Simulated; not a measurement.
# FH₄NbO₄: a spread of methods and bases

Aim: run FH₄NbO₄ under a spread of inputs, and see what each costs and gives.

Program: an electronic-structure code, Gaussian basis. Level of theory: the settings change from run to run. These are calculated values, not measurements.

## (1) The relaxed structure

The geometry comes from an earlier relaxation with PBE0-D4 in a triple-zeta def2 set; it is a stationary point, not always the lowest conformer. Nb takes a core potential in def2 sets; no spin-orbit term is included.

10 atoms, charge 0, spin multiplicity 1.

Atoms are counted from 1 here; the program's logs count them from 0.

Bond lengths: O1–Nb2 1.887 Å, O1–H7 0.959 Å, Nb2–O3 1.899 Å, Nb2–O4 1.887 Å, Nb2–O5 1.929 Å, Nb2–F6 1.890 Å, O3–H8 0.958 Å, O4–H9 0.959 Å, O5–H10 0.962 Å. Angles: Nb2–O1–H7 126.9°, O1–Nb2–O3 94.7°, O1–Nb2–O4 114.9°, O1–Nb2–O5 122.5°, O1–Nb2–F6 93.2°, O3–Nb2–O4 94.7°, O3–Nb2–O5 82.0°, O3–Nb2–F6 165.3°, O4–Nb2–O5 122.5°, O4–Nb2–F6 93.2°, O5–Nb2–F6 83.3°, Nb2–O3–H8 130.9°, Nb2–O4–H9 126.8°, Nb2–O5–H10 114.3°.

Coordinates:

```mol
FH4NbO4
  3D, bonds by distance, orders not assigned

 10  9  0  0  0  0  0  0  0  0999 V2000
   -1.3059   -0.5768   -1.3804 O   0  0
   -0.2329    0.2122   -0.0435 Nb  0  0
    0.7250   -1.3804    0.3481 O   0  0
   -1.0408    0.3292    1.6580 O   0  0
    1.5441    0.8744   -0.3957 O   0  0
   -0.7433    1.9677   -0.5219 F   0  0
   -1.2307   -1.4677   -1.7267 H   0  0
    1.6638   -1.5692    0.3237 H   0  0
   -0.8714   -0.2360    2.4137 H   0  0
    1.5751    1.7953   -0.6726 H   0  0
  1  2  8  0
  2  3  8  0
  2  4  8  0
  2  5  8  0
  2  6  8  0
  1  7  8  0
  3  8  8  0
  4  9  8  0
  5 10  8  0
M  END
```

## (2) HSE06/def2-TZVP

Set apart from the defaults: multiplicity 3, restricted open-shell orbitals, atoms shaken by 0.08 Å, the search for lower states set to light.

Contents of in.yaml:

```yaml
crystal:
  periodic: [false, false, false]
  atoms:
    - {symbol: O, position_ang: [-1.512185, -0.526827, -1.328168]}
    - {symbol: Nb, position_ang: [-0.278971, 0.200553, -0.111745]}
    - {symbol: O, position_ang: [0.746268, -1.396993, 0.331809]}
    - {symbol: O, position_ang: [-0.962016, 0.194510, 1.579990]}
    - {symbol: O, position_ang: [1.632703, 0.757880, -0.429387]}
    - {symbol: F, position_ang: [-0.674605, 1.839444, -0.472000]}
    - {symbol: H, position_ang: [-1.318893, -1.445270, -1.596737]}
    - {symbol: H, position_ang: [1.732434, -1.589030, 0.297074]}
    - {symbol: H, position_ang: [-0.772242, -0.123446, 2.466583]}
    - {symbol: H, position_ang: [1.653005, 1.744340, -0.590446]}
basis:
  gaussian: {orbitals: def2-TZVP}
magnetization: {spin_polarized: false, initial_magnetization: 2}
hamiltonian: {xc: {name: HSE06}}
scf: {lower_state_search: light}
output: {forces: true}
```

Launch:

```bash
dft run in.yaml --threads 4 --pin off --events-out ev --progress --plain --max-ram 11315MiB
```

Output (excerpt; [...] marks lines left out):

```text
Functional definition: HSE06
  name "HSE06"
  cite "Heyd, Scuseria & Ernzerhof, J. Chem. Phys. 118, 8207 (2003) doi:10.1063/1.1564060"
  cite "Krukau, Vydrov, Izmaylov & Scuseria, J. Chem. Phys. 125, 224106 (2006) doi:10.1063/1.2404663"
  cite "Heyd & Scuseria, J. Chem. Phys. 120, 7274 (2004) doi:10.1063/1.1668634"
  cite "Ernzerhof & Perdew, J. Chem. Phys. 109, 3313 (1998) doi:10.1063/1.476928"
  cite "Perdew, Burke & Ernzerhof, Phys. Rev. Lett. 77, 3865 (1996) doi:10.1103/PhysRevLett.77.3865"
  parent pbe
[...]
  # The whole range is PBE's own exchange, as in plane waves. The composition of these papers is wPBEh.
[...]
1307 factors; their error is unknown
103 factors; integrals over basis functions are off by at most 9.0e-7 eV
[...]
mean field -12514.63639841 eV, -459.9044049164 hartree, gradient 3.1e-6 eV, S^2 2.000000; 10 other end points of the search recorded, 0 dependent functions left out
[...]
reference -12514.63648813 eV, -459.9044082134 hartree; 30, 28 occupied and 189, 191 virtual orbitals, 1307 factors
Total energy: -12514.63648813 eV, -459.9044082134 hartree
Atom 0 at    -1.512185    -0.526827    -1.328168 Å, force    -0.321452    -1.894541    -0.978794 eV/Å
Atom 1 at    -0.278971     0.200553    -0.111745 Å, force     0.533911    -2.943572    -2.541724 eV/Å
Atom 2 at     0.746268    -1.396993     0.331809 Å, force     3.629899    -3.637516     1.431007 eV/Å
Atom 3 at    -0.962016     0.194510     1.579990 Å, force    -0.955801    -0.010960     3.610260 eV/Å
Atom 4 at     1.632703     0.757880    -0.429387 Å, force     0.550513     1.786526    -0.168602 eV/Å
Atom 5 at    -0.674605     1.839444    -0.472000 Å, force    -1.371092     7.556832    -1.488228 eV/Å
Atom 6 at    -1.318893    -1.445270    -1.596737 Å, force    -0.497680     0.611618    -0.056702 eV/Å
Atom 7 at     1.732434    -1.589030     0.297074 Å, force    -1.763898     0.473889    -0.021093 eV/Å
Atom 8 at    -0.772242    -0.123446     2.466583 Å, force     0.009255    -0.476674     0.102528 eV/Å
Atom 9 at     1.653005     1.744340    -0.590446 Å, force     0.186345    -1.465602     0.111348 eV/Å
Dipole moment:     0.585018    -0.470998     0.263203 e Å
```

Wall time 54 s (4 threads of Arm Neoverse V2, shared host); peak memory 1.1 GiB.

Largest force 7.823 eV/Å, dipole 3.82 D.

## (3) r2SCAN/def2-TZVPD

This run has D3(BJ) with three-body dispersion, high accuracy.

Contents of in.yaml:

```yaml
crystal:
  periodic: [false, false, false]
  atoms:
    - {symbol: O, position_ang: [-1.305855, -0.576848, -1.380422]}
    - {symbol: Nb, position_ang: [-0.232948, 0.212243, -0.043516]}
    - {symbol: O, position_ang: [0.725020, -1.380409, 0.348119]}
    - {symbol: O, position_ang: [-1.040840, 0.329201, 1.658006]}
    - {symbol: O, position_ang: [1.544085, 0.874430, -0.395678]}
    - {symbol: F, position_ang: [-0.743288, 1.967653, -0.521898]}
    - {symbol: H, position_ang: [-1.230678, -1.467711, -1.726686]}
    - {symbol: H, position_ang: [1.663839, -1.569171, 0.323745]}
    - {symbol: H, position_ang: [-0.871378, -0.235966, 2.413698]}
    - {symbol: H, position_ang: [1.575142, 1.795275, -0.672568]}
basis:
  gaussian: {orbitals: def2-TZVPD}
hamiltonian: {xc: {name: r2SCAN}, dispersion: d3bjatm}
accuracy: high
output: {forces: true}
```

The command is unchanged.

Output (excerpt; [...] marks lines left out):

```text
Functional definition: r2SCAN
  name "r2SCAN"
  cite "Furness, Kaplan, Ning, Perdew & Sun, J. Phys. Chem. Lett. 11, 8208 (2020) doi:10.1021/acs.jpclett.0c02405"
  cite "Furness, Kaplan, Ning, Perdew & Sun, J. Phys. Chem. Lett. 11, 9248 (2020) doi:10.1021/acs.jpclett.0c03077"
  parent r2scan
[...]
4599 factors; integrals over basis functions are off by at most 1.6e-8 eV
[...]
mean field -12529.22938368 eV, -460.4406872336 hartree, gradient 1.8e-8 eV, S^2 0.000000; 0 other end points of the search recorded, 0 dependent functions left out
[...]
reference -12529.22938531 eV, -460.4406872935 hartree; 29, 29 occupied and 247, 247 virtual orbitals, 4599 factors
Total energy: -12529.28435240 eV, -460.4427072966 hartree
Atom 0 at    -1.305855    -0.576848    -1.380422 Å, force    -0.256202     0.026523    -0.214664 eV/Å
Atom 1 at    -0.232948     0.212243    -0.043516 Å, force     0.002422     0.057783    -0.017085 eV/Å
Atom 2 at     0.725020    -1.380409     0.348119 Å, force    -0.000319    -0.250559     0.074232 eV/Å
Atom 3 at    -1.040840     0.329201     1.658006 Å, force    -0.219475     0.152188     0.202264 eV/Å
Atom 4 at     1.544085     0.874430    -0.395678 Å, force     0.323723    -0.080623    -0.004381 eV/Å
Atom 5 at    -0.743288     1.967653    -0.521898 Å, force    -0.076612     0.234023    -0.062747 eV/Å
Atom 6 at    -1.230678    -1.467711    -1.726686 Å, force     0.026215    -0.166658    -0.051757 eV/Å
Atom 7 at     1.663839    -1.569171     0.323745 Å, force     0.181282    -0.038153    -0.004307 eV/Å
Atom 8 at    -0.871378    -0.235966     2.413698 Å, force     0.041548    -0.113378     0.129660 eV/Å
Atom 9 at     1.575142     1.795275    -0.672568 Å, force    -0.022580     0.178851    -0.051214 eV/Å
Dipole moment:     0.290822    -0.530211     0.131534 e Å
```

Run time: 38 s. Hardware: 4 threads of Arm Neoverse V2, shared host; peak memory 2.2 GiB.

Largest force 0.335 eV/Å, dipole 2.97 D.

## (4) B97/def2-SVP

Options: relativity set to none.

Changes to in.yaml since step 3:

```diff
@@ -14,5 +14,4 @@
 basis:
-  gaussian: {orbitals: def2-TZVPD}
-hamiltonian: {xc: {name: r2SCAN}, dispersion: d3bjatm}
-accuracy: high
+  gaussian: {orbitals: def2-SVP}
+hamiltonian: {xc: {name: B97}, pseudopotentials: {relativity: none}}
 output: {forces: true}
```

Same command.

Output (excerpt; [...] marks lines left out):

```text
Functional definition: B97
  name "B97"
  cite "Becke, J. Chem. Phys. 107, 8554 (1997) doi:10.1063/1.475007"
[...]
      + integral(e_c_pw_opposite_spin*poly(b97_u_opposite, cos0, cos1, cos2))
1178 factors; integrals over basis functions are off by at most 8.9e-4 eV
[...]
mean field -12515.17286203 eV, -459.9241195907 hartree, gradient 8.2e-5 eV, S^2 0.000000; 0 other end points of the search recorded, 0 dependent functions left out
[...]
reference -12515.17291315 eV, -459.9241214692 hartree; 29, 29 occupied and 92, 92 virtual orbitals, 1178 factors
Total energy: -12515.17291315 eV, -459.9241214692 hartree
Atom 0 at    -1.305855    -0.576848    -1.380422 Å, force    -0.141467     0.128334    -0.063370 eV/Å
Atom 1 at    -0.232948     0.212243    -0.043516 Å, force    -0.063516     0.078120    -0.017103 eV/Å
Atom 2 at     0.725020    -1.380409     0.348119 Å, force    -0.184731    -0.159642     0.063038 eV/Å
Atom 3 at    -1.040840     0.329201     1.658006 Å, force    -0.135191     0.150189     0.004412 eV/Å
Atom 4 at     1.544085     0.874430    -0.395678 Å, force     0.199662    -0.191652     0.039375 eV/Å
Atom 5 at    -0.743288     1.967653    -0.521898 Å, force    -0.057955     0.266791    -0.074245 eV/Å
Atom 6 at    -1.230678    -1.467711    -1.726686 Å, force    -0.011569    -0.297064    -0.142412 eV/Å
Atom 7 at     1.663839    -1.569171     0.323745 Å, force     0.341970    -0.106938     0.002365 eV/Å
Atom 8 at    -0.871378    -0.235966     2.413698 Å, force     0.024626    -0.172091     0.280824 eV/Å
Atom 9 at     1.575142     1.795275    -0.672568 Å, force     0.028170     0.303955    -0.092885 eV/Å
Dipole moment:     0.344763    -0.563828     0.136797 e Å
```

It took 4.9 s on 4 threads of Arm Neoverse V2, shared host; peak memory 0.34 GiB.

Largest force 0.358 eV/Å, dipole 3.24 D.

## (5) SPW92/x2c-TZVPPall

Changes to in.yaml since step 4:

```diff
@@ -14,4 +14,3 @@
 basis:
-  gaussian: {orbitals: def2-SVP}
-hamiltonian: {xc: {name: B97}, pseudopotentials: {relativity: none}}
-output: {forces: true}
+  gaussian: {orbitals: x2c-TZVPPall}
+hamiltonian: {xc: {name: SPW92}}
```

Launched as before.

Output:

```text
Functional definition: SPW92
  name "SPW92"
  cite "Dirac, Proc. Camb. Phil. Soc. 26, 376 (1930) doi:10.1017/S0305004100016108"
  cite "Slater, Phys. Rev. 81, 385 (1951) doi:10.1103/PhysRev.81.385"
  cite "Perdew & Wang, Phys. Rev. B 45, 13244 (1992) doi:10.1103/PhysRevB.45.13244"
  exchange = slater_x
  correlation = pw_c
1528 factors; their error is unknown
mean field evaluation 1: about -114699.8410 eV, gradient 1.3e2 eV
mean field evaluation 2: about -114387.8271 eV, gradient 4.1e2 eV
mean field evaluation 4: about -114721.3607 eV, gradient 5.1e1 eV
mean field evaluation 8: about -114725.8095 eV, gradient 1.0e0 eV
mean field evaluation 16: about -114725.8024 eV, gradient 6.6e-4 eV
mean field -114725.80237983 eV, -4216.0954735171 hartree, gradient 8.6e-5 eV, S^2 0.000000; 0 other end points of the search recorded, 0 dependent functions left out
reference -114725.80246138 eV, -4216.0954765139 hartree; 43, 43 occupied and 247, 247 virtual orbitals, 1528 factors
Total energy: -114725.80246138 eV, -4216.0954765139 hartree
Relativity: scalar
```

Wall time 2.6 s (4 threads of Arm Neoverse V2, shared host); peak memory 0.46 GiB.

## (6) wB97X-V/def2-TZVPD

Set apart from the defaults: the search for lower states set to off.

Changes to in.yaml since step 5:

```diff
@@ -14,3 +14,5 @@
 basis:
-  gaussian: {orbitals: x2c-TZVPPall}
-hamiltonian: {xc: {name: SPW92}}
+  gaussian: {orbitals: def2-TZVPD}
+hamiltonian: {xc: {name: wB97X-V}}
+scf: {lower_state_search: off}
+output: {forces: true}
```

Same command.

Output (excerpt; [...] marks lines left out):

```text
Functional definition: wB97X-V
  name "wB97X-V"
  cite "Mardirossian & Head-Gordon, Phys. Chem. Chem. Phys. 16, 9904 (2014) doi:10.1039/C3CP54374A"
  cite "Becke, J. Chem. Phys. 107, 8554 (1997) doi:10.1063/1.475007"
  cite "Vydrov & Van Voorhis, J. Chem. Phys. 133, 244103 (2010) doi:10.1063/1.3521275"
[...]
      + integral(e_c_pw_opposite_spin*poly(b97_u_opposite, cos0, cos1)) + vv10(b, c)
[...]
1479 factors; their error is unknown
493 factors; integrals over basis functions are off by at most 1.0e-5 eV
[...]
mean field -12528.09913938 eV, -460.3991515215 hartree, gradient 9.0e-6 eV, S^2 0.000000; 0 other end points of the search recorded, 0 dependent functions left out
[...]
reference -12528.09913590 eV, -460.3991513937 hartree; 29, 29 occupied and 247, 247 virtual orbitals, 1479 factors
Total energy: -12528.09913590 eV, -460.3991513937 hartree
[...]
Atom 1 at    -0.232948     0.212243    -0.043516 Å, force     0.112511    -0.058552     0.008343 eV/Å
Atom 2 at     0.725020    -1.380409     0.348119 Å, force    -0.112479    -0.052556     0.025014 eV/Å
Atom 3 at    -1.040840     0.329201     1.658006 Å, force    -0.060941     0.082246    -0.027880 eV/Å
Atom 4 at     1.544085     0.874430    -0.395678 Å, force     0.034540    -0.052814     0.012481 eV/Å
Atom 5 at    -0.743288     1.967653    -0.521898 Å, force    -0.063076     0.091596    -0.021576 eV/Å
Atom 6 at    -1.230678    -1.467711    -1.726686 Å, force     0.007795    -0.106186    -0.035730 eV/Å
Atom 7 at     1.663839    -1.569171     0.323745 Å, force     0.106931    -0.020248    -0.003275 eV/Å
Atom 8 at    -0.871378    -0.235966     2.413698 Å, force     0.018249    -0.070158     0.086809 eV/Å
Atom 9 at     1.575142     1.795275    -0.672568 Å, force     0.016061     0.100725    -0.031335 eV/Å
Dipole moment:     0.286485    -0.531060     0.132120 e Å
Checks for a lower state left out: stability, starts, cluster_reference, orbital_swaps, neighbouring_geometries, increment
```

It took 13 s on 4 threads of Arm Neoverse V2, shared host; peak memory 1.1 GiB.

Largest force 0.127 eV/Å, dipole 2.97 D.

## (7) HSE06/def2-mTZVPP

Set apart from the defaults: multiplicity 3, restricted open-shell orbitals, atoms shaken by 0.08 Å, the search for lower states set to full.

Contents of in.yaml:

```yaml
crystal:
  periodic: [false, false, false]
  atoms:
    - {symbol: O, position_ang: [-1.284234, -0.488845, -1.264383]}
    - {symbol: Nb, position_ang: [-0.348884, 0.236405, -0.122463]}
    - {symbol: O, position_ang: [0.784865, -1.356707, 0.261149]}
    - {symbol: O, position_ang: [-1.122608, 0.476929, 1.571023]}
    - {symbol: O, position_ang: [1.614362, 0.844749, -0.404505]}
    - {symbol: F, position_ang: [-0.752942, 2.006484, -0.485520]}
    - {symbol: H, position_ang: [-1.293335, -1.556580, -1.627803]}
    - {symbol: H, position_ang: [1.648472, -1.577039, 0.431925]}
    - {symbol: H, position_ang: [-0.676641, -0.254674, 2.159159]}
    - {symbol: H, position_ang: [1.495927, 1.644993, -0.627718]}
basis:
  gaussian: {orbitals: def2-mTZVPP}
magnetization: {spin_polarized: false, initial_magnetization: 2}
hamiltonian: {xc: {name: HSE06}}
scf: {lower_state_search: full}
```

Launched as before.

Output (excerpt; [...] marks lines left out):

```text
Functional definition: HSE06
  name "HSE06"
  cite "Heyd, Scuseria & Ernzerhof, J. Chem. Phys. 118, 8207 (2003) doi:10.1063/1.1564060"
  cite "Krukau, Vydrov, Izmaylov & Scuseria, J. Chem. Phys. 125, 224106 (2006) doi:10.1063/1.2404663"
  cite "Heyd & Scuseria, J. Chem. Phys. 120, 7274 (2004) doi:10.1063/1.1668634"
  cite "Ernzerhof & Perdew, J. Chem. Phys. 109, 3313 (1998) doi:10.1063/1.476928"
  cite "Perdew, Burke & Ernzerhof, Phys. Rev. Lett. 77, 3865 (1996) doi:10.1103/PhysRevLett.77.3865"
  parent pbe
[...]
  # The whole range is PBE's own exchange, as in plane waves. The composition of these papers is wPBEh.
[...]
1370 factors; their error is unknown
129 factors; integrals over basis functions are off by at most 3.9e-7 eV
[...]
mean field -12511.97363307 eV, -459.8065500949 hartree, gradient 1.9e-6 eV, S^2 2.000000; 18 other end points of the search recorded, 0 dependent functions left out
reference -12511.97372221 eV, -459.8065533709 hartree; 30, 28 occupied and 143, 145 virtual orbitals, 1370 factors
Total energy: -12511.97372221 eV, -459.8065533709 hartree
```

Wall time 88 s (4 threads of Arm Neoverse V2, shared host); peak memory 0.9 GiB.

## (8) The runs in one table

| level | charge | multiplicity | geometry | functions | energy (eV) | time |
| --- | --- | --- | --- | --- | --- | --- |
| HSE06/def2-TZVP | 0 | 3 | shaken | 219 | -12514.636 | 54 s |
| r2SCAN/def2-TZVPD | 0 | 1 | relaxed | 276 | -12529.284 | 38 s |
| B97/def2-SVP | 0 | 1 | relaxed | 121 | -12515.173 | 4.9 s |
| SPW92/x2c-TZVPPall | 0 | 1 | relaxed | 290 | -114725.802 | 2.6 s |
| wB97X-V/def2-TZVPD | 0 | 1 | relaxed | 276 | -12528.099 | 13 s |
| HSE06/def2-mTZVPP | 0 | 3 | shaken | 173 | -12511.974 | 88 s |

## (9) Outcome

| quantity | value |
| --- | --- |
| runs | 6 |
| quickest | SPW92/x2c-TZVPPall, 2.6 s |
| slowest | HSE06/def2-mTZVPP, 88 s |
| spread of total energies, same state and geometry | 102210.6 eV |
| dipole, same state and geometry | 2.97 to 3.24 D |

What this shows: HSE06/def2-mTZVPP took 34 times as long as SPW92/x2c-TZVPPall. The jobs differ in tasks and options as well as level. The totals spread over 102211 eV; they can't be compared across methods or bases. Some of these runs are scalar-relativistic and others not, which shifts the totals of all-electron atoms past neon by several eV an atom and more; core potentials, where a basis has them, take the core out of the total altogether. At the PBE0-D4/def2-TZVP geometry and in the same state, the sound runs without point charges leave forces up to 0.36 eV/Å (B97/def2-SVP). At that geometry and state the dipole changes by 9 % between the lowest and highest value.
